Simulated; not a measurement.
# HBr (singlet): one geometry, many settings at distance Br1–H2 = 1.581 Å

Aim: run HBr (singlet) at one geometry under a spread of methods and options, and see what each costs and gives.

The runs use an electronic-structure code, Gaussian basis; the settings change from run to run.

16 further runs of the same task are left out: 13 that didn't finish, 3 set aside as unsound or not needed.

## Step 1: The system

The geometry derives from a PBE0/def2-TZVP stationary point (not a proven minimum). One bond is set to the value named and the two fragments are kept rigid. No spin-orbit coupling is included. 

2 atoms, charge 0, spin multiplicity 1.

Atoms are counted from 1 here; the program's logs count them from 0.

Bond lengths: Br1–H2 1.581 Å.

## Step 2: NEVPT4(SD)(6,6)/def2-mTZVP

File in.yaml:

```yaml
crystal:
  periodic: [false, false, false]
  atoms:
    - {symbol: Br, position_ang: [0.000000, 0.000000, 0.000000]}
    - {symbol: H, position_ang: [0.000000, 0.000000, 1.581000]}
basis:
  gaussian: {orbitals: def2-mTZVP}
correlation: {method: fic_nevpt4_sd, electrons: outside_noble_gas, active_space: {window: {electrons: 6, orbitals: 6}}}
scf: {lower_state_search: off}
```

Run with:

```bash
$ dft run in.yaml --threads 1 --pin off --events-out ev --progress --plain --max-ram 2393MiB
```

Output:

```text
Functional definition: HF
  name "HF"
  cite "Fock, Z. Phys. 61, 126 (1930) doi:10.1007/BF01340294"
  parent pbe
  exchange = exact_x
  correlation = 0
these checks for a lower state are left out or cut short: stability, starts, cluster_reference, orbital_swaps, neighbouring_geometries, increment
356 factors; integrals over basis functions are off by at most 4.5e-4 eV
mean field evaluation 1: about -70013.9070 eV, gradient 9.8e0 eV
mean field evaluation 2: about -70013.9133 eV, gradient 9.8e0 eV
mean field evaluation 4: about -70014.3890 eV, gradient 1.2e0 eV
mean field evaluation 8: about -70014.3969 eV, gradient 2.4e-5 eV
mean field -70014.39693662 eV, -2572.9816299579 hartree, gradient 4.8e-6 eV, S^2 0.000000; 0 other end points of the search recorded, 0 dependent functions left out
reference -70014.39693662 eV, -2572.9816299579 hartree; 18, 18 occupied and 21, 21 virtual orbitals, 356 factors
state -70015.74233151 eV, -2573.0310723082 hartree
state -70015.74233151 eV, -2573.0310723082 hartree; corrected -70018.58186031 eV, -2573.1354230669 hartree
Total energy: -70018.58186031 eV, -2573.1354230669 hartree
Checks for a lower state left out: stability, starts, cluster_reference, orbital_swaps, neighbouring_geometries, increment
```

It took 1.4 s on 1 thread of Arm Neoverse V1, shared host.

From the report: 112 determinants; active occupations 1.98, 1.98, 1.95, 0.05, 0.01, 0.01.

## Step 3: NEVPT2(4,4)/def2-mTZVP

File in.yaml:

```yaml
crystal:
  periodic: [false, false, false]
  atoms:
    - {symbol: Br, position_ang: [0.000000, 0.000000, 0.000000]}
    - {symbol: H, position_ang: [0.000000, 0.000000, 1.581000]}
basis:
  gaussian: {orbitals: def2-mTZVP}
correlation: {method: sc_nevpt2, electrons: valence, active_space: {window: {electrons: 4, orbitals: 4}, states: [{multiplicity: 1, weights: [1, 1, 1]}, {multiplicity: 3, weights: [1]}]}}
scf: {lower_state_search: full}
output: {forces: true}
```

The command is unchanged.

Output:

```text
Functional definition: HF
  name "HF"
  cite "Fock, Z. Phys. 61, 126 (1930) doi:10.1007/BF01340294"
  parent pbe
  exchange = exact_x
  correlation = 0
545 factors; integrals over basis functions are off by at most 2.3e-7 eV
mean field evaluation 1: about -70013.9046 eV, gradient 9.8e0 eV
mean field evaluation 2: about -70013.9123 eV, gradient 9.8e0 eV
mean field evaluation 4: about -70014.3890 eV, gradient 1.2e0 eV
mean field evaluation 8: about -70014.3970 eV, gradient 2.4e-5 eV
mean field -70014.39695528 eV, -2572.9816306436 hartree, gradient 6.3e-6 eV, S^2 0.000000; 0 other end points of the search recorded, 0 dependent functions left out
reference -70014.39695528 eV, -2572.9816306436 hartree; 18, 18 occupied and 21, 21 virtual orbitals, 545 factors
state -70014.04767318 eV, -2572.9687947634 hartree
state -70009.08609563 eV, -2572.7864601517 hartree
state -70008.98120696 eV, -2572.7826055640 hartree
state -70014.04767318 eV, -2572.9687947634 hartree; corrected -70020.79357020 eV, -2573.2167019062 hartree
state -70009.08609563 eV, -2572.7864601517 hartree; corrected -70015.02990827 eV, -2573.0048912371 hartree
state -70008.98120696 eV, -2572.7826055640 hartree; corrected -70015.03384315 eV, -2573.0050358415 hartree
state -70009.78952326 eV, -2572.8123106402 hartree
state -70009.78952326 eV, -2572.8123106402 hartree; corrected -70015.54400129 eV, -2573.0237838072 hartree
the calculation of the forces begins
Total energy: -70016.60033073 eV, -2573.0626031980 hartree
Atom 0 at     0.000000     0.000000     0.000000 Å, force    -0.000000     0.000000    -3.441208 eV/Å
Atom 1 at     0.000000     0.000000     1.581000 Å, force     0.000000    -0.000000     3.441208 eV/Å
Dipole moment:    -0.000000    -0.000000    -0.122243 e Å
```

Wall time 2.1 s (1 thread of Arm Neoverse V1, shared host).

From the report: 20 determinants; active occupations (of the averaged states) 1.74, 1.50, 0.75, 0.01.

## Step 4: NEVPT2(10,6)/cc-pVDZ

File in.yaml:

```yaml
crystal:
  periodic: [false, false, false]
  atoms:
    - {symbol: Br, position_ang: [0.000000, 0.000000, 0.000000]}
    - {symbol: H, position_ang: [0.000000, 0.000000, 1.581000]}
basis:
  gaussian: {orbitals: cc-pVDZ}
correlation: {method: sc_nevpt2, electrons: valence, active_space: {window: {electrons: 10, orbitals: 6}, states: [{multiplicity: 1, weights: [1, 1]}, {multiplicity: 3, weights: [1]}]}}
```

The command is unchanged.

Output:

```text
Functional definition: HF
  name "HF"
  cite "Fock, Z. Phys. 61, 126 (1930) doi:10.1007/BF01340294"
  parent pbe
  exchange = exact_x
  correlation = 0
581 factors; integrals over basis functions are off by at most 2.2e-7 eV
mean field evaluation 1: about -70013.3052 eV, gradient 9.9e0 eV
mean field evaluation 2: about -70013.3068 eV, gradient 1.0e1 eV
mean field evaluation 4: about -70013.7656 eV, gradient 8.6e-1 eV
mean field evaluation 8: about -70013.7709 eV, gradient 3.7e-4 eV
mean field -70013.77085535 eV, -2572.9586218958 hartree, gradient 3.0e-6 eV, S^2 0.000000; 0 other end points of the search recorded, 0 dependent functions left out
reference -70013.77085535 eV, -2572.9586218958 hartree; 18, 18 occupied and 14, 14 virtual orbitals, 581 factors
state -70014.13715015 eV, -2572.9720829814 hartree
state -70008.42342369 eV, -2572.7621074070 hartree
state -70014.13715015 eV, -2572.9720829814 hartree; corrected -70017.26581373 eV, -2573.0870592472 hartree
state -70008.42342369 eV, -2572.7621074070 hartree; corrected -70011.50898308 eV, -2572.8754996229 hartree
state -70008.98132650 eV, -2572.7826099569 hartree
state -70008.98132650 eV, -2572.7826099569 hartree; corrected -70012.03054476 eV, -2572.8946666613 hartree
WARN: 1 active orbitals are nearly empty or full. The corrections depend on them more than the energy does, and are more stable in an active space without them
Total energy: -70013.60178052 eV, -2572.9524085105 hartree
```

Run time: 2.8 s. Hardware: 1 thread of Arm Neoverse V1, shared host.

From the report: 18 determinants; active occupations (of the averaged states) 2.00, 2.00, 2.00, 1.97, 1.33, 0.70. The report marks this result as in doubt.

## Step 5: CISD/cc-pVDZ

File in.yaml:

```yaml
crystal:
  periodic: [false, false, false]
  atoms:
    - {symbol: Br, position_ang: [0.000000, 0.000000, 0.000000]}
    - {symbol: H, position_ang: [0.000000, 0.000000, 1.581000]}
basis:
  gaussian: {orbitals: cc-pVDZ, fitting: {mean_field: def2-universal-jkfit}, point_charges: [{charge: -1.00, position_ang: [4.649, -0.361, -0.016]}]}
correlation: {active_space: {ras: {orbitals: [4, 0, 14], electrons: 8, max_holes: 2, max_particles: 2}, fixed_orbitals: true}}
accuracy: high
```

The command is unchanged.

Output:

```text
Functional definition: HF
  name "HF"
  cite "Fock, Z. Phys. 61, 126 (1930) doi:10.1007/BF01340294"
  parent pbe
  exchange = exact_x
  correlation = 0
284 factors; integrals over basis functions are off by at most 4.8e-1 eV
mean field evaluation 1: about -70013.2594 eV, gradient 9.9e0 eV
mean field evaluation 2: about -70013.6765 eV, gradient 3.8e0 eV
mean field evaluation 4: about -70013.7237 eV, gradient 1.9e-1 eV
mean field -70013.72390612 eV, -2572.9568965433 hartree, gradient 5.1e-9 eV, S^2 0.000000; 0 other end points of the search recorded, 0 dependent functions left out
reference -70013.72390612 eV, -2572.9568965433 hartree; 18, 18 occupied and 14, 14 virtual orbitals, 284 factors
state -70017.46933603 eV, -2573.0945385540 hartree
Total energy: -70017.46933603 eV, -2573.0945385540 hartree
```

Wall time 0.39 s (1 thread of Arm Neoverse V1, shared host).

From the report: 4,341 determinants.

## Step 6: CASSCF(4,9)/def2-mTZVP

File in.yaml:

```yaml
crystal:
  periodic: [false, false, false]
  atoms:
    - {symbol: Br, position_ang: [0.000000, 0.000000, 0.000000]}
    - {symbol: H, position_ang: [0.000000, 0.000000, 1.581000]}
basis:
  gaussian: {orbitals: def2-mTZVP}
correlation: {active_space: {window: {electrons: 4, orbitals: 9}, states: [{multiplicity: 1, weights: [1, 1, 0.5]}]}}
```

The command is unchanged.

Output:

```text
Functional definition: HF
  name "HF"
  cite "Fock, Z. Phys. 61, 126 (1930) doi:10.1007/BF01340294"
  parent pbe
  exchange = exact_x
  correlation = 0
545 factors; integrals over basis functions are off by at most 2.3e-7 eV
mean field evaluation 1: about -70013.9046 eV, gradient 9.8e0 eV
mean field evaluation 2: about -70013.9123 eV, gradient 9.8e0 eV
mean field evaluation 4: about -70014.3890 eV, gradient 1.2e0 eV
mean field evaluation 8: about -70014.3970 eV, gradient 2.4e-5 eV
mean field -70014.39695528 eV, -2572.9816306436 hartree, gradient 6.3e-6 eV, S^2 0.000000; 0 other end points of the search recorded, 0 dependent functions left out
reference -70014.39695528 eV, -2572.9816306436 hartree; 18, 18 occupied and 21, 21 virtual orbitals, 545 factors
state -70015.48065756 eV, -2573.0214559682 hartree
state -70009.70150622 eV, -2572.8090760735 hartree
state -70009.63820353 eV, -2572.8067497427 hartree
Total energy: -70012.00050622 eV, -2572.8935627652 hartree
```

Run time: 12 s. Hardware: 1 thread of Arm Neoverse V1, shared host.

From the report: 1,296 determinants; active occupations (of the averaged states) 1.78, 1.58, 0.60, 0.01, 0.01, 0.01, 0.01, 0.00, 0.00.

## Step 7: CCSDT on RHF/cc-pVDZ

File in.yaml:

```yaml
crystal:
  periodic: [false, false, false]
  atoms:
    - {symbol: Br, position_ang: [0.000000, 0.000000, 0.000000]}
    - {symbol: H, position_ang: [0.000000, 0.000000, 1.581000]}
basis:
  gaussian: {orbitals: cc-pVDZ}
magnetization: {spin_polarized: false}
correlation: {method: ccsdt, electrons: all, diis_vectors: 1}
output: {forces: true}
```

Launched as before.

Output:

```text
Functional definition: HF
  name "HF"
  cite "Fock, Z. Phys. 61, 126 (1930) doi:10.1007/BF01340294"
  parent pbe
  exchange = exact_x
  correlation = 0
581 factors; integrals over basis functions are off by at most 2.2e-7 eV
mean field evaluation 1: about -70013.3052 eV, gradient 9.9e0 eV
mean field evaluation 2: about -70013.3068 eV, gradient 1.0e1 eV
mean field evaluation 4: about -70013.7656 eV, gradient 8.6e-1 eV
mean field evaluation 8: about -70013.7709 eV, gradient 3.7e-4 eV
mean field evaluation 16: about -70013.7709 eV, gradient 3.0e-6 eV
mean field -70013.77085535 eV, -2572.9586218958 hartree, gradient 3.0e-6 eV, S^2 0.000000; 0 other end points of the search recorded, 0 dependent functions left out
reference -70013.77085535 eV, -2572.9586218958 hartree; 18, 18 occupied and 14, 14 virtual orbitals, 581 factors
second order -4.03070066 eV of doubles, -0.00000000 eV of singles
cycle   1  -4.29065226 eV  change   -2.6e-1 eV  update   4.5e-2
cycle   2  -4.48310115 eV  change   -1.9e-1 eV  update   1.8e-2
cycle   3  -4.47709616 eV  change    6.0e-3 eV  update   6.6e-3
cycle   4  -4.49049457 eV  change   -1.3e-2 eV  update   2.6e-3
cycle   5  -4.49007483 eV  change    4.2e-4 eV  update   1.3e-3
cycle   6  -4.49297125 eV  change   -2.9e-3 eV  update   6.3e-4
cycle   7  -4.49284987 eV  change    1.2e-4 eV  update   3.0e-4
cycle   8  -4.49336894 eV  change   -5.2e-4 eV  update   1.2e-4
cycle   9  -4.49332136 eV  change    4.8e-5 eV  update   6.5e-5
cycle  10  -4.49342527 eV  change   -1.0e-4 eV  update   3.3e-5
cycle  11  -4.49341803 eV  change    7.2e-6 eV  update   1.7e-5
cycle  12  -4.49344212 eV  change   -2.4e-5 eV  update   6.9e-6
cycle  13  -4.49343833 eV  change    3.8e-6 eV  update   3.6e-6
the calculation of the forces begins
Total energy: -70018.26429368 eV, -2573.1237527085 hartree
Atom 0 at     0.000000     0.000000     0.000000 Å, force    -0.000000    -0.000000     2.811167 eV/Å
Atom 1 at     0.000000     0.000000     1.581000 Å, force     0.000000     0.000000    -2.811167 eV/Å
Dipole moment:    -0.000000     0.000000     0.220990 e Å
```

Run time: 41 s. Hardware: 1 thread of Arm Neoverse V1, shared host; peak memory 0.51 GiB.

From the report: correlation -4.4934 eV; T1 0.003; largest double amplitude 0.10.

## Step 8: The runs in one table

 † marks a result that the program doubts.

| level | correlated | functions | energy (eV) | time |
| --- | --- | --- | --- | --- |
| NEVPT4(SD)(6,6)/def2-mTZVP | outside noble gas | 39 | -70018.5819 | 1.4 s |
| NEVPT2(4,4)/def2-mTZVP (mean of several states) | valence | 39 | -70016.6003 | 2.1 s |
| NEVPT2(10,6)/cc-pVDZ (mean of several states) † | valence | 32 | -70013.6018 | 2.8 s |
| CISD/cc-pVDZ (beside a point charge) | outside noble gas | 32 | -70017.4693 | 0.39 s |
| CASSCF(4,9)/def2-mTZVP (mean of several states) |  | 39 | -70012.0005 | 12 s |
| CCSDT on RHF/cc-pVDZ | all | 32 | -70018.2643 | 41 s |

## Step 9: What came out

| quantity | value |
| --- | --- |
| runs | 6 |
| quickest | CISD/cc-pVDZ (beside a point charge), 0.39 s |
| slowest | CCSDT on RHF/cc-pVDZ, 41 s |

What this shows: Total energies in different bases, with other cores or another treatment of relativity can't be set against each other. CCSDT on RHF/cc-pVDZ took 105 times as long as CISD/cc-pVDZ (beside a point charge); the jobs differ in more than the method.
